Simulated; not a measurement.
# H3 (doublet): correlated methods under varied settings at distance H1–H2 along a hydrogen transfer = 0.904 Å

What do other methods and options give for H3 (doublet) at this geometry, and how long do they take?

Computed with an electronic-structure code, Gaussian basis. Level: the settings change from run to run.

11 further runs of the same task are left out: 3 that didn't finish, 8 set aside as unsound or not needed.

## Step 1: The system

The geometry derives from fragments relaxed apart (PBE0/def2-TZVP) and kept rigid, so it is no stationary point. A hydrogen atom is moved between rigid fragments.

3 atoms, charge 0, spin multiplicity 2.

Atoms are counted from 1 here; the program's logs count them from 0.

Bond lengths: H2–H3 0.808 Å.

## Step 2: HF/x2c-TZVPPall

Contents of in.yaml:

```yaml
crystal:
  periodic: [false, false, false]
  atoms:
    - {symbol: H, position_ang: [0.000000, 0.000000, -0.872000]}
    - {symbol: H, position_ang: [0.000000, 0.000000, 0.032000]}
    - {symbol: H, position_ang: [0.000000, 0.000000, 0.840000]}
basis:
  gaussian: {orbitals: x2c-TZVPPall}
magnetization: {spin_polarized: true, initial_magnetization: 1}
hamiltonian: {xc: hf}
output: {forces: true, orbitals: {seedname: orbitals}}
```

On the command line:

```
dft run in.yaml --threads 1 --pin off --events-out ev --progress --plain --max-ram 2393MiB
```

The log of the run:

```text
Functional definition: HF
  name "HF"
  cite "Fock, Z. Phys. 61, 126 (1930) doi:10.1007/BF01340294"
  parent pbe
  exchange = exact_x
  correlation = 0
177 factors; their error is unknown
mean field evaluation 1: about -43.1693 eV, gradient 5.7e0 eV
mean field evaluation 2: about -43.4924 eV, gradient 2.3e0 eV
mean field evaluation 4: about -43.5625 eV, gradient 1.3e-1 eV
mean field evaluation 8: about -43.5616 eV, gradient 7.8e-5 eV
mean field -43.56161909 eV, -1.6008599744 hartree, gradient 9.0e-6 eV, S^2 0.775093; 0 other end points of the search recorded, 0 dependent functions left out
the calculation of the forces begins
reference -43.56161909 eV, -1.6008599744 hartree; 2, 1 occupied and 40, 41 virtual orbitals, 177 factors
Total energy: -43.56161909 eV, -1.6008599744 hartree
Relativity: scalar
Atom 0 at     0.000000     0.000000    -0.872000 Å, force     0.000000    -0.000000    -1.583542 eV/Å
Atom 1 at     0.000000     0.000000     0.032000 Å, force     0.000000     0.000000    -0.051650 eV/Å
Atom 2 at     0.000000     0.000000     0.840000 Å, force    -0.000000    -0.000000     1.635192 eV/Å
Dipole moment:    -0.000000    -0.000000     0.016550 e Å
```

It took 0.09 s on 1 thread of Arm Neoverse V1, shared host.

From the report: ⟨S²⟩ of the determinant 0.775 (pure doublet: 0.75).

## Step 3: CASCI(3,4)/6-31G

Contents of in.yaml:

```yaml
crystal:
  periodic: [false, false, false]
  atoms:
    - {symbol: H, position_ang: [0.000000, 0.000000, -0.872000]}
    - {symbol: H, position_ang: [0.000000, 0.000000, 0.032000]}
    - {symbol: H, position_ang: [0.000000, 0.000000, 0.840000]}
basis:
  gaussian: {orbitals: 6-31G, fitting: {mean_field: def2-universal-jkfit}}
magnetization: {spin_polarized: false, initial_magnetization: 1}
correlation: {active_space: {window: {electrons: 3, orbitals: 4}, fixed_orbitals: true}}
```

Same command.

The log of the run:

```text
Functional definition: HF
  name "HF"
  cite "Fock, Z. Phys. 61, 126 (1930) doi:10.1007/BF01340294"
  parent pbe
  exchange = exact_x
  correlation = 0
54 factors; integrals over basis functions are off by at most 6.9e-2 eV
mean field evaluation 1: about -42.9445 eV, gradient 5.4e0 eV
mean field evaluation 2: about -43.0842 eV, gradient 8.8e-1 eV
mean field evaluation 4: about -43.0994 eV, gradient 2.0e-1 eV
mean field -43.10103429 eV, -1.5839337952 hartree, gradient 1.7e-6 eV, S^2 0.750000; 0 other end points of the search recorded, 0 dependent functions left out
reference -43.10103429 eV, -1.5839337952 hartree; 2, 1 occupied and 4, 5 virtual orbitals, 54 factors
state -43.52733078 eV, -1.5995999022 hartree
Total energy: -43.52733078 eV, -1.5995999022 hartree
```

Wall time 0.06 s (1 thread of Arm Neoverse V1, shared host).

From the report: 24 determinants; active occupations 1.98, 1.00, 0.01, 0.00.

## Step 4: BCCD/STO-3G

Contents of in.yaml:

```yaml
crystal:
  periodic: [false, false, false]
  atoms:
    - {symbol: H, position_ang: [0.000000, 0.000000, -0.872000]}
    - {symbol: H, position_ang: [0.000000, 0.000000, 0.032000]}
    - {symbol: H, position_ang: [0.000000, 0.000000, 0.840000]}
basis:
  gaussian: {orbitals: STO-3G, point_charges: [{charge: 0.50, position_ang: [2.630, 0.547, 0.689]}]}
magnetization: {spin_polarized: true, initial_magnetization: 1}
hamiltonian: {xc: {name: r2SCAN}, pseudopotentials: {relativity: scalar}}
correlation: {method: bccd, electrons: outside_noble_gas}
output: {forces: true}
```

Launched as before.

The log of the run, shortened:

```text
Functional definition: r2SCAN
  name "r2SCAN"
  cite "Furness, Kaplan, Ning, Perdew & Sun, J. Phys. Chem. Lett. 11, 8208 (2020) doi:10.1021/acs.jpclett.0c02405"
  cite "Furness, Kaplan, Ning, Perdew & Sun, J. Phys. Chem. Lett. 11, 9248 (2020) doi:10.1021/acs.jpclett.0c03077"
  parent r2scan
[...]
30 factors; integrals over basis functions are off by at most 4.8e-7 eV
[...]
mean field -43.84922200 eV, -1.6114291864 hartree, gradient 1.7e-6 eV, S^2 0.758509; 0 other end points of the search recorded, 0 dependent functions left out
reference -41.97217639 eV, -1.5424490326 hartree; 2, 1 occupied and 1, 2 virtual orbitals, 30 factors
second order -0.34553064 eV of doubles, -0.03263388 eV of singles
cycle   1  -0.52141073 eV  change   -1.4e-1 eV  update   3.1e-2
[...]
cycle   8  -0.62882619 eV  change   -3.7e-7 eV  update   1.2e-7
[...]
Total energy: -42.60100258 eV, -1.5655579690 hartree
Relativity: scalar
Atom 0 at     0.000000     0.000000    -0.872000 Å, force    -0.007196    -0.001497    -2.364555 eV/Å
Atom 1 at     0.000000     0.000000     0.032000 Å, force     0.004313     0.000897     0.062232 eV/Å
Atom 2 at     0.000000     0.000000     0.840000 Å, force     0.011991     0.002494     2.298441 eV/Å
Dipole moment:     0.000000     0.000000    -0.021844 e Å
```

Wall time 0.66 s (1 thread of Arm Neoverse V1, shared host).

From the report: ⟨S²⟩ of the determinant 0.759 (pure doublet: 0.75); correlation -0.6288 eV; largest double amplitude 0.11.

## Step 5: BCCD on ROHF/6-31G

Contents of in.yaml:

```yaml
crystal:
  periodic: [false, false, false]
  atoms:
    - {symbol: H, position_ang: [0.000000, 0.000000, -0.872000]}
    - {symbol: H, position_ang: [0.000000, 0.000000, 0.032000]}
    - {symbol: H, position_ang: [0.000000, 0.000000, 0.840000]}
basis:
  gaussian: {orbitals: 6-31G}
magnetization: {spin_polarized: false, initial_magnetization: 1}
correlation: {method: bccd, electrons: outside_noble_gas}
accuracy: high
output: {forces: true}
```

Launched as before.

The log of the run, shortened:

```text
Functional definition: HF
  name "HF"
  cite "Fock, Z. Phys. 61, 126 (1930) doi:10.1007/BF01340294"
  parent pbe
[...]
116 factors; integrals over basis functions are off by at most 4.3e-9 eV
[...]
mean field -43.10079690 eV, -1.5839250711 hartree, gradient 2.6e-8 eV, S^2 0.750000; 1 other end points of the search recorded, 0 dependent functions left out
[...]
reference -43.10079690 eV, -1.5839250711 hartree; 2, 1 occupied and 4, 5 virtual orbitals, 116 factors
second order -0.61022892 eV of doubles, -0.12157393 eV of singles
cycle   1  -0.94071552 eV  change   -2.0e-1 eV  update   3.5e-2
[...]
cycle  17  -1.01951761 eV  change  -4.1e-11 eV  update  3.9e-11
[...]
Total energy: -44.12031451 eV, -1.6213916524 hartree
Atom 0 at     0.000000     0.000000    -0.872000 Å, force     0.000000     0.000000    -1.584884 eV/Å
Atom 1 at     0.000000     0.000000     0.032000 Å, force    -0.000000     0.000000    -0.266942 eV/Å
Atom 2 at     0.000000     0.000000     0.840000 Å, force    -0.000000    -0.000000     1.851826 eV/Å
Dipole moment:     0.000000     0.000000     0.019077 e Å
```

Wall time 0.18 s (1 thread of Arm Neoverse V1, shared host).

From the report: correlation -1.0195 eV; largest double amplitude 0.08.

## Step 6: BCCD on UHF/aug-cc-pVDZ

Contents of in.yaml:

```yaml
crystal:
  periodic: [false, false, false]
  atoms:
    - {symbol: H, position_ang: [0.000000, 0.000000, -0.872000]}
    - {symbol: H, position_ang: [0.000000, 0.000000, 0.032000]}
    - {symbol: H, position_ang: [0.000000, 0.000000, 0.840000]}
basis:
  gaussian: {orbitals: aug-cc-pVDZ, fitting: {mean_field: def2-universal-jkfit}}
magnetization: {spin_polarized: true, initial_magnetization: 1}
correlation: {method: bccd, electrons: outside_noble_gas, diis_vectors: 2}
```

Same command.

The log of the run, shortened:

```text
Functional definition: HF
  name "HF"
  cite "Fock, Z. Phys. 61, 126 (1930) doi:10.1007/BF01340294"
  parent pbe
[...]
54 factors; integrals over basis functions are off by at most 3.7e-1 eV
[...]
mean field -43.43382821 eV, -1.5961637462 hartree, gradient 2.7e-6 eV, S^2 0.774208; 0 other end points of the search recorded, 0 dependent functions left out
reference -43.43382821 eV, -1.5961637462 hartree; 2, 1 occupied and 25, 26 virtual orbitals, 54 factors
second order -0.93819433 eV of doubles, -0.00000000 eV of singles
cycle   1  -1.16145757 eV  change   -2.2e-1 eV  update   3.5e-2
[...]
cycle  11  -1.27466021 eV  change   -1.1e-6 eV  update   2.2e-6
Total energy: -44.70848842 eV, -1.6430066449 hartree
```

Wall time 0.21 s (1 thread of Arm Neoverse V1, shared host).

From the report: ⟨S²⟩ of the determinant 0.774 (pure doublet: 0.75); correlation -1.2747 eV; largest double amplitude 0.04.

## Step 7: CCSDT(Q)/B/6-31G

Contents of in.yaml:

```yaml
crystal:
  periodic: [false, false, false]
  atoms:
    - {symbol: H, position_ang: [0.000000, 0.000000, -0.872000]}
    - {symbol: H, position_ang: [0.000000, 0.000000, 0.032000]}
    - {symbol: H, position_ang: [0.000000, 0.000000, 0.840000]}
basis:
  gaussian: {orbitals: 6-31G}
magnetization: {spin_polarized: true, initial_magnetization: 1}
hamiltonian: {xc: {name: B3LYP}}
correlation: {method: ccsdt_q_b, electrons: outside_noble_gas}
output: {forces: true}
```

Same command.

The log of the run, shortened:

```text
Functional definition: B3LYP
  name "B3LYP"
  cite "Stephens, Devlin, Chabalowski & Frisch, J. Phys. Chem. 98, 11623 (1994) doi:10.1021/j100096a001"
  cite "Becke, Phys. Rev. A 38, 3098 (1988) doi:10.1103/PhysRevA.38.3098"
  cite "Lee, Yang & Parr, Phys. Rev. B 37, 785 (1988) doi:10.1103/PhysRevB.37.785"
  cite "Vosko, Wilk & Nusair, Can. J. Phys. 58, 1200 (1980) doi:10.1139/p80-159"
[...]
115 factors; integrals over basis functions are off by at most 2.0e-7 eV
[...]
mean field -45.28984177 eV, -1.6643709867 hartree, gradient 9.6e-7 eV, S^2 0.756486; 0 other end points of the search recorded, 0 dependent functions left out
reference -43.25960166 eV, -1.5897610384 hartree; 2, 1 occupied and 4, 5 virtual orbitals, 115 factors
second order -0.57573233 eV of doubles, -0.04456626 eV of singles
cycle   1  -0.77841392 eV  change   -1.6e-1 eV  update   3.0e-2
[...]
cycle  11  -0.86467990 eV  change    4.1e-8 eV  update   2.8e-8
perturbative correction 0.00000000 eV, 0.0000000000 hartree
[...]
Total energy: -44.12428155 eV, -1.6215374386 hartree
Atom 0 at     0.000000     0.000000    -0.872000 Å, force     0.000000    -0.000000    -1.581912 eV/Å
Atom 1 at     0.000000     0.000000     0.032000 Å, force     0.000000    -0.000000    -0.273031 eV/Å
Atom 2 at     0.000000     0.000000     0.840000 Å, force    -0.000000     0.000000     1.854942 eV/Å
Dipole moment:     0.000000     0.000000     0.018992 e Å
```

Wall time 1.4 s (1 thread of Arm Neoverse V1, shared host).

From the report: ⟨S²⟩ of the determinant 0.756 (pure doublet: 0.75); correlation -0.8647 eV; T1 0.011; largest double amplitude 0.08. The orbitals are Kohn-Sham ones, so correlation energy and T1 don't compare with those on Hartree-Fock orbitals.

## Step 8: CCSDT on UHF/pcseg-2

Contents of in.yaml:

```yaml
crystal:
  periodic: [false, false, false]
  atoms:
    - {symbol: H, position_ang: [0.000000, 0.000000, -0.872000]}
    - {symbol: H, position_ang: [0.000000, 0.000000, 0.032000]}
    - {symbol: H, position_ang: [0.000000, 0.000000, 0.840000]}
basis:
  gaussian: {orbitals: pcseg-2}
magnetization: {spin_polarized: true, initial_magnetization: 1}
correlation: {method: ccsdt, electrons: outside_noble_gas}
scf: {omitted_lower_state_checks: [cluster_reference]}
```

Same command.

The log of the run, shortened:

```text
Functional definition: HF
  name "HF"
  cite "Fock, Z. Phys. 61, 126 (1930) doi:10.1007/BF01340294"
  parent pbe
[...]
411 factors; integrals over basis functions are off by at most 2.1e-7 eV
[...]
mean field -43.57216274 eV, -1.6012474464 hartree, gradient 9.1e-7 eV, S^2 0.774947; 0 other end points of the search recorded, 0 dependent functions left out
reference -43.57216274 eV, -1.6012474464 hartree; 2, 1 occupied and 40, 41 virtual orbitals, 411 factors
second order -1.07490806 eV of doubles, -0.00000000 eV of singles
cycle   1  -1.26324458 eV  change   -1.9e-1 eV  update   3.5e-2
[...]
cycle  12  -1.39447036 eV  change    2.1e-7 eV  update   1.6e-7
Total energy: -44.96663310 eV, -1.6524932869 hartree
Checks for a lower state left out: cluster_reference
```

Run time: 1.9 s. Hardware: 1 thread of Arm Neoverse V1, shared host.

From the report: ⟨S²⟩ of the determinant 0.775 (pure doublet: 0.75); correlation -1.3945 eV; T1 0.017; largest double amplitude 0.06.

## Step 9: CCSDT(Q)/B on ROHF/pcseg-2

Contents of in.yaml:

```yaml
crystal:
  periodic: [false, false, false]
  atoms:
    - {symbol: H, position_ang: [0.000000, 0.000000, -0.872000]}
    - {symbol: H, position_ang: [0.000000, 0.000000, 0.032000]}
    - {symbol: H, position_ang: [0.000000, 0.000000, 0.840000]}
basis:
  gaussian: {orbitals: pcseg-2}
magnetization: {spin_polarized: false, initial_magnetization: 1}
correlation: {method: ccsdt_q_b, electrons: valence}
scf: {lower_state_search: off}
output: {forces: true}
```

The command is unchanged.

The log of the run, shortened:

```text
Functional definition: HF
  name "HF"
  cite "Fock, Z. Phys. 61, 126 (1930) doi:10.1007/BF01340294"
  parent pbe
[...]
411 factors; integrals over basis functions are off by at most 2.1e-7 eV
[...]
mean field -43.34434847 eV, -1.5928754264 hartree, gradient 3.9e-7 eV, S^2 0.750000; 0 other end points of the search recorded, 0 dependent functions left out
reference -43.34434847 eV, -1.5928754264 hartree; 2, 1 occupied and 40, 41 virtual orbitals, 411 factors
second order -1.19673547 eV of doubles, -0.11795635 eV of singles
cycle   1  -1.51412198 eV  change   -2.0e-1 eV  update   3.4e-2
[...]
cycle  11  -1.62228458 eV  change   -1.4e-9 eV  update   1.4e-7
perturbative correction 0.00000000 eV, 0.0000000000 hartree
[...]
Total energy: -44.96663305 eV, -1.6524932850 hartree
Atom 0 at     0.000000     0.000000    -0.872000 Å, force    -0.000000    -0.000000    -1.341754 eV/Å
Atom 1 at     0.000000     0.000000     0.032000 Å, force     0.000000     0.000000    -0.375148 eV/Å
Atom 2 at     0.000000     0.000000     0.840000 Å, force     0.000000     0.000000     1.716902 eV/Å
Dipole moment:     0.000000    -0.000000     0.020402 e Å
Checks for a lower state left out: starts, cluster_reference, orbital_swaps, neighbouring_geometries, increment
```

It took 12 s on 1 thread of Arm Neoverse V1, shared host; peak memory 0.32 GiB.

From the report: correlation -1.6223 eV; T1 0.032; largest double amplitude 0.07.

## Step 10: The runs in one table

| level | correlated | functions | energy (eV) | time |
| --- | --- | --- | --- | --- |
| HF/x2c-TZVPPall |  | 42 | -43.5616 | 0.09 s |
| CASCI(3,4)/6-31G |  | 6 | -43.5273 | 0.06 s |
| BCCD/STO-3G (beside a point charge, on r2SCAN orbitals, relativity set) | outside noble gas | 3 | -42.6010 | 0.66 s |
| BCCD on ROHF/6-31G | outside noble gas | 6 | -44.1203 | 0.18 s |
| BCCD on UHF/aug-cc-pVDZ | outside noble gas | 27 | -44.7085 | 0.21 s |
| CCSDT(Q)/B/6-31G (on B3LYP orbitals) | outside noble gas | 6 | -44.1243 | 1.4 s |
| CCSDT on UHF/pcseg-2 | outside noble gas | 42 | -44.9666 | 1.9 s |
| CCSDT(Q)/B on ROHF/pcseg-2 | valence | 42 | -44.9666 | 12 s |

## Step 11: Summary of results

| quantity | value |
| --- | --- |
| runs | 8 |
| quickest | CASCI(3,4)/6-31G, 0.06 s |
| slowest | CCSDT(Q)/B on ROHF/pcseg-2, 12 s |

Total energies in different bases, with other cores or another treatment of relativity can't be set against each other. CCSDT(Q)/B on ROHF/pcseg-2 took 200 times as long as CASCI(3,4)/6-31G; the jobs differ in more than the method.
